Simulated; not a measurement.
# Si7Ge: La on a Ge site

What does La on a Ge site do to the electrons of Si7Ge? The defect is relaxed in a supercell and its densities are compared with the perfect crystal's.

Program: an electronic-structure code. Level of theory: DFT PBE, scalar-relativistic, plane waves, PAW. These are calculated values, not measurements.

**1. The starting structure**

The structure is cubic, space group P-43m (No. 215). The conventional cell has a = 5.465 Å, b = 5.465 Å, c = 5.465 Å, α = 90.00°, β = 90.00°, γ = 90.00°. Around Si (site symmetry 3m) lie 3 Si at 2.36 Å and 1 Ge at 2.39 Å. Around Si (site symmetry -42m) lie 4 Si at 2.36 Å. Ge (site symmetry -43m) is surrounded by 4 Si at 2.39 Å.

Structure file:

```cif
data_structure
_symmetry_space_group_name_H-M 'P 1'
_symmetry_Int_Tables_number 1
_cell_length_a 10.9308
_cell_length_b 10.9308
_cell_length_c 10.9308
_cell_angle_alpha 90.000
_cell_angle_beta 90.000
_cell_angle_gamma 90.000
_cell_volume 1306.03
loop_
_atom_site_label
_atom_site_type_symbol
_atom_site_fract_x
_atom_site_fract_y
_atom_site_fract_z
_atom_site_occupancy
Si1 Si 0.12631 0.12631 0.12631 1
Si2 Si 0.12631 0.12631 0.62631 1
Si3 Si 0.12631 0.62631 0.12631 1
Si4 Si 0.12631 0.62631 0.62631 1
Si5 Si 0.62631 0.12631 0.12631 1
Si6 Si 0.62631 0.12631 0.62631 1
Si7 Si 0.62631 0.62631 0.12631 1
Si8 Si 0.62631 0.62631 0.62631 1
Si9 Si 0.00000 0.25000 0.25000 1
Si10 Si 0.00000 0.25000 0.75000 1
Si11 Si 0.00000 0.75000 0.25000 1
Si12 Si 0.00000 0.75000 0.75000 1
Si13 Si 0.50000 0.25000 0.25000 1
Si14 Si 0.50000 0.25000 0.75000 1
Si15 Si 0.50000 0.75000 0.25000 1
Si16 Si 0.50000 0.75000 0.75000 1
Si17 Si 0.25000 0.25000 0.00000 1
Si18 Si 0.25000 0.25000 0.50000 1
Si19 Si 0.25000 0.75000 0.00000 1
Si20 Si 0.25000 0.75000 0.50000 1
Si21 Si 0.75000 0.25000 0.00000 1
Si22 Si 0.75000 0.25000 0.50000 1
Si23 Si 0.75000 0.75000 0.00000 1
Si24 Si 0.75000 0.75000 0.50000 1
Si25 Si 0.25000 0.00000 0.25000 1
Si26 Si 0.25000 0.00000 0.75000 1
Si27 Si 0.25000 0.50000 0.25000 1
Si28 Si 0.25000 0.50000 0.75000 1
Si29 Si 0.75000 0.00000 0.25000 1
Si30 Si 0.75000 0.00000 0.75000 1
Si31 Si 0.75000 0.50000 0.25000 1
Si32 Si 0.75000 0.50000 0.75000 1
Si33 Si 0.37369 0.12631 0.37369 1
Si34 Si 0.37369 0.12631 0.87369 1
Si35 Si 0.37369 0.62631 0.37369 1
Si36 Si 0.37369 0.62631 0.87369 1
Si37 Si 0.87369 0.12631 0.37369 1
Si38 Si 0.87369 0.12631 0.87369 1
Si39 Si 0.87369 0.62631 0.37369 1
Si40 Si 0.87369 0.62631 0.87369 1
Si41 Si 0.37369 0.37369 0.12631 1
Si42 Si 0.37369 0.37369 0.62631 1
Si43 Si 0.37369 0.87369 0.12631 1
Si44 Si 0.37369 0.87369 0.62631 1
Si45 Si 0.87369 0.37369 0.12631 1
Si46 Si 0.87369 0.37369 0.62631 1
Si47 Si 0.87369 0.87369 0.12631 1
Si48 Si 0.87369 0.87369 0.62631 1
Si49 Si 0.12631 0.37369 0.37369 1
Si50 Si 0.12631 0.37369 0.87369 1
Si51 Si 0.12631 0.87369 0.37369 1
Si52 Si 0.12631 0.87369 0.87369 1
Si53 Si 0.62631 0.37369 0.37369 1
Si54 Si 0.62631 0.37369 0.87369 1
Si55 Si 0.62631 0.87369 0.37369 1
Si56 Si 0.62631 0.87369 0.87369 1
Ge1 Ge 0.00000 0.00000 0.00000 1
Ge2 Ge 0.00000 0.00000 0.50000 1
Ge3 Ge 0.00000 0.50000 0.00000 1
Ge4 Ge 0.00000 0.50000 0.50000 1
Ge5 Ge 0.50000 0.00000 0.00000 1
Ge6 Ge 0.50000 0.00000 0.50000 1
Ge7 Ge 0.50000 0.50000 0.00000 1
Ge8 Ge 0.50000 0.50000 0.50000 1
```

The runs take a perfect supercell of 64 atoms; the defect goes to fractional position (0.000, 0.000, 0.000).

**2. The perfect supercell**

input.yaml reads:

```yaml
crystal:
  lattice:
    - [10.93079, 0.0, 0.0]
    - [0.0, 10.93079, 0.0]
    - [0.0, 0.0, 10.93079]
  atoms:
    - { symbol: Si, position: [0.126308, 0.126308, 0.126308] }
    - { symbol: Si, position: [0.126308, 0.126308, 0.626308] }
    - { symbol: Si, position: [0.126308, 0.626308, 0.126308] }
    - { symbol: Si, position: [0.126308, 0.626308, 0.626308] }
    - { symbol: Si, position: [0.626308, 0.126308, 0.126308] }
    - { symbol: Si, position: [0.626308, 0.126308, 0.626308] }
    - { symbol: Si, position: [0.626308, 0.626308, 0.126308] }
    - { symbol: Si, position: [0.626308, 0.626308, 0.626308] }
    - { symbol: Si, position: [0.0, 0.25, 0.25] }
    - { symbol: Si, position: [0.0, 0.25, 0.75] }
    - { symbol: Si, position: [0.0, 0.75, 0.25] }
    - { symbol: Si, position: [0.0, 0.75, 0.75] }
    - { symbol: Si, position: [0.5, 0.25, 0.25] }
    - { symbol: Si, position: [0.5, 0.25, 0.75] }
    - { symbol: Si, position: [0.5, 0.75, 0.25] }
    - { symbol: Si, position: [0.5, 0.75, 0.75] }
    - { symbol: Si, position: [0.25, 0.25, 0.0] }
    - { symbol: Si, position: [0.25, 0.25, 0.5] }
    - { symbol: Si, position: [0.25, 0.75, 0.0] }
    - { symbol: Si, position: [0.25, 0.75, 0.5] }
    - { symbol: Si, position: [0.75, 0.25, 0.0] }
    - { symbol: Si, position: [0.75, 0.25, 0.5] }
    - { symbol: Si, position: [0.75, 0.75, 0.0] }
    - { symbol: Si, position: [0.75, 0.75, 0.5] }
    - { symbol: Si, position: [0.25, 0.0, 0.25] }
    - { symbol: Si, position: [0.25, 0.0, 0.75] }
    - { symbol: Si, position: [0.25, 0.5, 0.25] }
    - { symbol: Si, position: [0.25, 0.5, 0.75] }
    - { symbol: Si, position: [0.75, 0.0, 0.25] }
    - { symbol: Si, position: [0.75, 0.0, 0.75] }
    - { symbol: Si, position: [0.75, 0.5, 0.25] }
    - { symbol: Si, position: [0.75, 0.5, 0.75] }
    - { symbol: Si, position: [0.373692, 0.126308, 0.373692] }
    - { symbol: Si, position: [0.373692, 0.126308, 0.873692] }
    - { symbol: Si, position: [0.373692, 0.626308, 0.373692] }
    - { symbol: Si, position: [0.373692, 0.626308, 0.873692] }
    - { symbol: Si, position: [0.873692, 0.126308, 0.373692] }
    - { symbol: Si, position: [0.873692, 0.126308, 0.873692] }
    - { symbol: Si, position: [0.873692, 0.626308, 0.373692] }
    - { symbol: Si, position: [0.873692, 0.626308, 0.873692] }
    - { symbol: Si, position: [0.373692, 0.373692, 0.126308] }
    - { symbol: Si, position: [0.373692, 0.373692, 0.626308] }
    - { symbol: Si, position: [0.373692, 0.873692, 0.126308] }
    - { symbol: Si, position: [0.373692, 0.873692, 0.626308] }
    - { symbol: Si, position: [0.873692, 0.373692, 0.126308] }
    - { symbol: Si, position: [0.873692, 0.373692, 0.626308] }
    - { symbol: Si, position: [0.873692, 0.873692, 0.126308] }
    - { symbol: Si, position: [0.873692, 0.873692, 0.626308] }
    - { symbol: Si, position: [0.126308, 0.373692, 0.373692] }
    - { symbol: Si, position: [0.126308, 0.373692, 0.873692] }
    - { symbol: Si, position: [0.126308, 0.873692, 0.373692] }
    - { symbol: Si, position: [0.126308, 0.873692, 0.873692] }
    - { symbol: Si, position: [0.626308, 0.373692, 0.373692] }
    - { symbol: Si, position: [0.626308, 0.373692, 0.873692] }
    - { symbol: Si, position: [0.626308, 0.873692, 0.373692] }
    - { symbol: Si, position: [0.626308, 0.873692, 0.873692] }
    - { symbol: Ge, position: [0.0, 0.0, 0.0] }
    - { symbol: Ge, position: [0.0, 0.0, 0.5] }
    - { symbol: Ge, position: [0.0, 0.5, 0.0] }
    - { symbol: Ge, position: [0.0, 0.5, 0.5] }
    - { symbol: Ge, position: [0.5, 0.0, 0.0] }
    - { symbol: Ge, position: [0.5, 0.0, 0.5] }
    - { symbol: Ge, position: [0.5, 0.5, 0.0] }
    - { symbol: Ge, position: [0.5, 0.5, 0.5] }
basis:
  ecutwfc: 420
  fft_grid_basis: typed
kpoints:
  mp_grid: { grid: [1, 1, 1] }
hamiltonian:
  xc: pbe
  pseudopotentials: { kind: paw }
scf:
  occupations: { method: gaussian, width: 0.05 }
output:
  forces: true
  stress: false
  eigenvalues: true
  bader: false
  write_density: true
  volumetric_format: npy
```

Started as:

```bash
> dft run input.yaml --threads 8 --pin off --max-ram 16384MiB --backend cpu --events-out ev --progress --plain --runs-dir out
```

The program printed (excerpt; [...] marks lines left out):

```text
Warning: RAYON_NUM_THREADS=8 ignored (pool sized by the plan → 8); use --threads N
[...]
Pseudopotentials: kind: paw
Pseudopotential: Si, paw, valence charge 4, recommended cutoff 420 eV (normal), Si.paw
Pseudopotential: Ge, paw, valence charge 14, recommended cutoff 420 eV (normal), Ge.paw
Functional definition: PBE
[...]
Crystal: 64 atoms, lattice volume = 1306.035 Å³
Basis set: ecut = 420 eV, 25533 PW (Γ), exchange–correlation on 150×150×150 points (8 copies of the dense FFT grid, shifted against one another)
Bands: 232, of which v1, the nominal top of the filled ones, is band 168 counted from 1 (167 counted from 0)
Symmetry: 192 space group operations
[...]
SCF iter   8: F=-69957.645188 eV  HF=-69957.645188 eV  |F-HF|=1.19e-8  |Δ(HF+E_count)|=   4.06e-7  Δρ=1.00e-6  dr2=1.02e-8  ethr=2.98e-11  ⟨swp⟩=8.0  Hψ=909  notcnv=0
[...]
SCF converged after 8 iterations
Free energy (F): -69957.645188 eV
[...]
E sigma→0 (E₀):  -69957.645188 eV
Entropy (-TS):   -0.000000 eV (-0.000 meV/atom)
Fermi energy:    6.759954 eV
[...]
--- Forces (eV/Å), atoms counted from 1 ---
  atom   1  Si     0.03369747     0.03369747     0.03369747
  atom   2  Si     0.03369747     0.03369747     0.03369747
  atom   3  Si     0.03369747     0.03369747     0.03369747
  atom   4  Si     0.03369747     0.03369747     0.03369747
  atom   5  Si     0.03369747     0.03369747     0.03369747
  atom   6  Si     0.03369747     0.03369747     0.03369747
  atom   7  Si     0.03369747     0.03369747     0.03369747
  atom   8  Si     0.03369747     0.03369747     0.03369747
[...]
--- Band table (eV) ---
[...]
```

Wall time 7.8 s (8 threads of Arm Neoverse N1, shared host); peak memory 1.2 GiB.

**3. Relaxing the defect cell**

Atoms within 3.2 Å of the site are nudged at random by about 0.03 Å and given small starting moments, so that symmetry and spin can break.

input.yaml: that of step 2 with these lines changed.

```diff
@@ -6,3 +6,3 @@
   atoms:
-    - { symbol: Si, position: [0.126308, 0.126308, 0.126308] }
+    - { symbol: Si, position: [0.1257572893, 0.1253033021, 0.1321748686], spin: 0.5 }
     - { symbol: Si, position: [0.126308, 0.126308, 0.626308] }
@@ -43,3 +43,3 @@
     - { symbol: Si, position: [0.873692, 0.126308, 0.373692] }
-    - { symbol: Si, position: [0.873692, 0.126308, 0.873692] }
+    - { symbol: Si, position: [0.8733949197, 0.1238546445, 0.8693842196], spin: 0.5 }
     - { symbol: Si, position: [0.873692, 0.626308, 0.373692] }
@@ -52,3 +52,3 @@
     - { symbol: Si, position: [0.873692, 0.373692, 0.626308] }
-    - { symbol: Si, position: [0.873692, 0.873692, 0.126308] }
+    - { symbol: Si, position: [0.8740376543, 0.8739786461, 0.1265825237], spin: 0.5 }
     - { symbol: Si, position: [0.873692, 0.873692, 0.626308] }
@@ -57,3 +57,3 @@
     - { symbol: Si, position: [0.126308, 0.873692, 0.373692] }
-    - { symbol: Si, position: [0.126308, 0.873692, 0.873692] }
+    - { symbol: Si, position: [0.1256734376, 0.8757063305, 0.8708814193], spin: 0.5 }
     - { symbol: Si, position: [0.626308, 0.373692, 0.373692] }
@@ -62,3 +62,3 @@
     - { symbol: Si, position: [0.626308, 0.873692, 0.873692] }
-    - { symbol: Ge, position: [0.0, 0.0, 0.0] }
+    - { symbol: La, position: [0.0016198916, -0.0019678191, 0.0018205787], spin: 0.5 }
     - { symbol: Ge, position: [0.0, 0.0, 0.5] }
@@ -70,2 +70,4 @@
     - { symbol: Ge, position: [0.5, 0.5, 0.5] }
+magnetization:
+  spin_polarized: true
 basis:
@@ -83,5 +85,10 @@
   stress: false
-  eigenvalues: true
+  eigenvalues: false
   bader: false
-  write_density: true
+  write_density: false
   volumetric_format: npy
+  populations: true
+relax:
+  adjacent_minimum: "off"
+  max_steps: 30
+  f_tol: 0.05
```

Started as:

```bash
> dft run input.yaml --threads 8 --pin off --max-ram 16384MiB --backend cpu --events-out ev --progress --plain --runs-dir out
```

The program printed:

```text
settings of this run that can trade accuracy for cost: output.eigenvalues: false. Do not mix this run's numbers with those of runs without the same settings; the input reference describes each key
Warning: RAYON_NUM_THREADS=8 ignored (pool sized by the plan → 8); use --threads N
La: projections on atomic orbitals take those of the free atom [Kr 4d10] 4f0 5s2 5p6 5d1 6s2, of charge +0.00 (hamiltonian.pseudopotentials.projection_atoms); the dataset's partial waves leave at most 1.9e-5 of an orbital's norm unspanned inside its sphere
Engine: dft, aarch64-unknown-linux-gnu
[... 2 set-up lines as earlier in the session ...]
Pseudopotential: La, paw, valence charge 11, recommended cutoff 420 eV (normal), La.paw
[... 2 set-up lines as earlier in the session ...]
  parameter kappa = 0.804
  parameter beta = 0.06672455060314922
  exchange = pbe_x(kappa = kappa, mu = beta*pi^2/3)
  correlation = pbe_c(beta = beta)
Crystal: 64 atoms, lattice volume = 1306.035 Å³
Basis set: ecut = 420 eV, 25533 PW (Γ), exchange–correlation on 150×150×150 points (8 copies of the dense FFT grid, shifted against one another)
Bands: 232, of which v1, the nominal top of the filled ones, is band 167 counted from 1 (166 counted from 0)
Symmetry: 1 space group operations
Space group: P1 (ITA 1), of the structure as read, at distance tolerance 1.1e-4 Å
Magnetic group: BNS 1.1 (UNI 1), of the structure as read, at distance tolerance 1.1e-4 Å
k-points: 1
Non-local potential: Si, projectors of the file, l = 0: 2, l = 1: 2, l = 2: 2
Non-local potential: La, projectors of the file, l = 0: 3, l = 1: 2, l = 2: 2, l = 3: 3
Non-local potential: Ge, projectors of the file, l = 0: 2, l = 1: 2, l = 2: 3, l = 3: 1
PAW form: soft (Blöchl's): semilocal exchange-correlation on the pseudo side does not see the compensation charge
PAW one-centre angular grid: Si, 110 points (default); XC on 64 Gauss nodes
PAW one-centre angular grid: La, 590 points (default); XC on 64 Gauss nodes
PAW one-centre angular grid: Ge, 590 points (default); XC on 64 Gauss nodes
Initial density: superposition of atomic densities (chi_scale 0.1, normalization cell, long waves kept (reshape's long-wave potential 0.19 eV rms))
Starting moments: Σ|m| = 2.5 μB on 5 of 64 sites
Initial wavefunctions: pseudopotential atomic-orbital guess
Functional: x = pbe(κ = 0.804, μ = 0.2195149727645171), c = pbe(β = 0.06672455060314922)
SCF iter   1: F=—  HF=-71922.977518 eV  |F-HF|=—  |Δ(HF+E_count)|=         —  Δρ=1.23e-1 (↑1.23e-1 ↓1.16e-1)  dr2=1.83e3  dr2_m=1.96e-1  M=2.628 μB ∫|m|=2.653 μB  β_m=0.30  ethr=3.10e-3  ⟨swp⟩=6.0  Hψ=1991  notcnv=0  defer=70
Mixer restart at iter 1: flushing history
preconditioner: auto → Kerker (q_TF=auto, 2.173 Å⁻¹)  [metal: Δε(μ)=0.032 eV  Ē_g=7.441 eV  σ=0.050 eV  W_gap=0.34  n_scr=250 (ndim 8)  ℏωp=16.4 eV  f_vac=0.000  D(μ)=53.03/eV (n_scr^D=460)]
spin=Collinear: Kerker preconditioning applied to the charge; magnetization (m = ρ↑ − ρ↓) channel mixes plain (no charge-response kernel on spin).
SCF iter   2: F=—  HF=-71942.460548 eV  |F-HF|=—  |Δ(HF+E_count)|=    1.95e1  Δρ=4.03e-2 (↑4.03e-2 ↓3.65e-2)  dr2=9.83e1  dr2_m=9.97e-2  M=1.000 μB ∫|m|=1.271 μB  β_m=0.27  ethr=3.10e-3  ⟨swp⟩=5.0  Hψ=1406  notcnv=0  defer=106
preconditioner: auto → Resta (q_TF=auto, 2.173 Å⁻¹)  ε∞=5.0  [insulator: Δε(μ)=0.068 eV  Ē_g=8.258 eV  σ=0.050 eV  W_gap=0.66  n_scr=250 (ndim 8)  ℏωp=16.6 eV  f_vac=0.000  D(μ)=15.36/eV (n_scr^D=80)  ε∞_Penn≈5.0]
spin=Collinear: Resta preconditioning applied to the charge; magnetization (m = ρ↑ − ρ↓) channel mixes plain (no charge-response kernel on spin).
SCF iter   3: F=—  HF=-71928.347335 eV  |F-HF|=—  |Δ(HF+E_count)|=    1.41e1  Δρ=3.17e-2 (↑3.17e-2 ↓2.89e-2)  dr2=6.07e1  dr2_m=6.07e-2  M=1.000 μB ∫|m|=1.263 μB  β_m=0.57  ethr=3.10e-3  ⟨swp⟩=3.0  Hψ=877  notcnv=0  defer=106
[... 159 lines left out ...]
    - { symbol: Si, position: [0.3684899121353433, 0.375395186719885, 0.6244942038123683] }
    - { symbol: Si, position: [0.37296456316203175, 0.8771437204774026, 0.12273270319651147] }
    - { symbol: Si, position: [0.37019127675106955, 0.8779899958024115, 0.6229397953193274] }
    - { symbol: Si, position: [0.86662139927834, 0.37551012079881185, 0.1219489458531388] }
    - { symbol: Si, position: [0.8698572447173899, 0.3801155497651634, 0.6198001811604468] }
    - { symbol: Si, position: [0.8634375045590998, 0.883448263709493, 0.11687822057987593] }
    - { symbol: Si, position: [0.8668124674116714, 0.8779242978083425, 0.6244084607341548] }
    - { symbol: Si, position: [0.12275449762928653, 0.3677188413450401, 0.3695317881142212] }
    - { symbol: Si, position: [0.121224985842464, 0.3728674301533737, 0.869566926507938] }
    - { symbol: Si, position: [0.12080018175442576, 0.8707770340909937, 0.37245759751618385] }
    - { symbol: Si, position: [0.1739320713042601, 0.8133616877403312, 0.8165500729127649] }
    - { symbol: Si, position: [0.62338325034274, 0.37248533709381765, 0.37190655857019983] }
    - { symbol: Si, position: [0.6268364233718347, 0.36709598872518856, 0.871871751850019] }
    - { symbol: Si, position: [0.6213569704702113, 0.8703832471760395, 0.37394510368176254] }
    - { symbol: Si, position: [0.6264907574602102, 0.8725998856050902, 0.8710663410890417] }
    - { symbol: La, position: [0.09035005419801427, -0.02178798846403995, 0.02325092722621577] }
    - { symbol: Ge, position: [-0.001153972794518591, 0.0007074223047446283, 0.49982156476855943] }
    - { symbol: Ge, position: [-0.0012030374472835686, 0.5002089976641328, -0.0006774079185062372] }
    - { symbol: Ge, position: [0.0021714683009525764, 0.5039927947980608, 0.4954584726236846] }
    - { symbol: Ge, position: [0.5032547599698547, 0.0010772713749010812, -0.0012175929192903576] }
    - { symbol: Ge, position: [0.504558929405909, 0.0022308158932315965, 0.5025237241621625] }
    - { symbol: Ge, position: [0.5045095224963029, 0.49795280612472376, -0.0019623580850511657] }
    - { symbol: Ge, position: [0.4986291502732018, 0.500923034793726, 0.49907885145719966] }
--- Löwdin populations: 64 sites ---
  site symbol       q [e]    m [muB]
     0     Si      3.9917    -0.1446
     1     Si      3.9444    -0.0064
     2     Si      3.9504    -0.0104
     3     Si      3.9407     0.0013
     4     Si      3.9379    -0.0120
     5     Si      3.9493    -0.0078
     6     Si      3.9504    -0.0132
     7     Si      3.9452     0.0016
     8     Si      3.9567    -0.0254
     9     Si      3.9608    -0.0041
    10     Si      3.9733    -0.0027
    11     Si      3.9539    -0.0255
    12     Si      3.9585    -0.0095
    13     Si      3.9424    -0.0021
    14     Si      3.9380    -0.0002
    15     Si      3.9588    -0.0096
    16     Si      3.9677     0.0012
    17     Si      3.9494    -0.0029
    18     Si      3.9512    -0.0006
    19     Si      3.9463    -0.0039
    20     Si      3.9421    -0.0022
    21     Si      3.9425    -0.0069
    22     Si      3.9440    -0.0045
    23     Si      3.9454    -0.0098
    24     Si      3.9516    -0.0014
    25     Si      3.9659     0.0016
    26     Si      3.9462    -0.0043
    27     Si      3.9499    -0.0029
    28     Si      3.9441    -0.0046
    29     Si      3.9418    -0.0023
    30     Si      3.9453    -0.0095
    31     Si      3.9427    -0.0071
    32     Si      3.9189    -0.0082
    33     Si      3.9510    -0.0298
    34     Si      3.9375     0.0006
    35     Si      3.9177    -0.0093
    36     Si      3.9389    -0.0054
    37     Si      4.1068    -0.0113
    38     Si      3.9348     0.0039
    39     Si      3.9391    -0.0061
    40     Si      3.9267    -0.0152
    41     Si      3.9448     0.0014
    42     Si      3.9565    -0.0375
    43     Si      3.9260    -0.0159
    44     Si      3.9408    -0.0093
    45     Si      3.9658     0.0034
    46     Si      4.0958    -0.0169
    47     Si      3.9410    -0.0096
    48     Si      3.9411     0.0012
    49     Si      3.9445    -0.0066
    50     Si      3.9508    -0.0100
    51     Si      3.9968    -0.1551
    52     Si      3.9454     0.0015
    53     Si      3.9498    -0.0089
    54     Si      3.9513    -0.0134
    55     Si      3.9380    -0.0125
    56     La     10.6273    -0.0990
    57     Ge     14.0709    -0.0035
    58     Ge     14.0709    -0.0033
    59     Ge     14.0921    -0.0659
    60     Ge     14.0685     0.0050
    61     Ge     14.1002    -0.0248
    62     Ge     14.1006    -0.0245
    63     Ge     14.0719    -0.0050
  spilling = 0.007235 (of n_electrons = 333.000000)
settings of this run that can trade accuracy for cost: output.eigenvalues: false. Do not mix this run's numbers with those of runs without the same settings; the input reference describes each key
```

Wall time 4.6 min (8 threads of Arm Neoverse N1, shared host); peak memory 2.1 GiB.

```
step  energy from step 1 (eV)  largest force component (eV/Å)
   1                    0.000                           3.369
   2                   -2.758                           1.515
   3                   -3.772                           0.320
   4                   -3.838                           0.147
   5                   -3.872                           0.155
   6                   -3.927                           0.185
   7                   -4.022                           0.244
   8                   -4.167                           0.282
   9                   -4.326                           0.265
  10                   -4.504                           0.108
  11                   -4.536                           0.173
  12                   -4.568                           0.130
  13                   -4.575                           0.298
  14                   -4.601                           0.121
  15                   -4.612                           0.058
  16                   -4.615                           0.022
```

(Continued in part 2 of 3.)
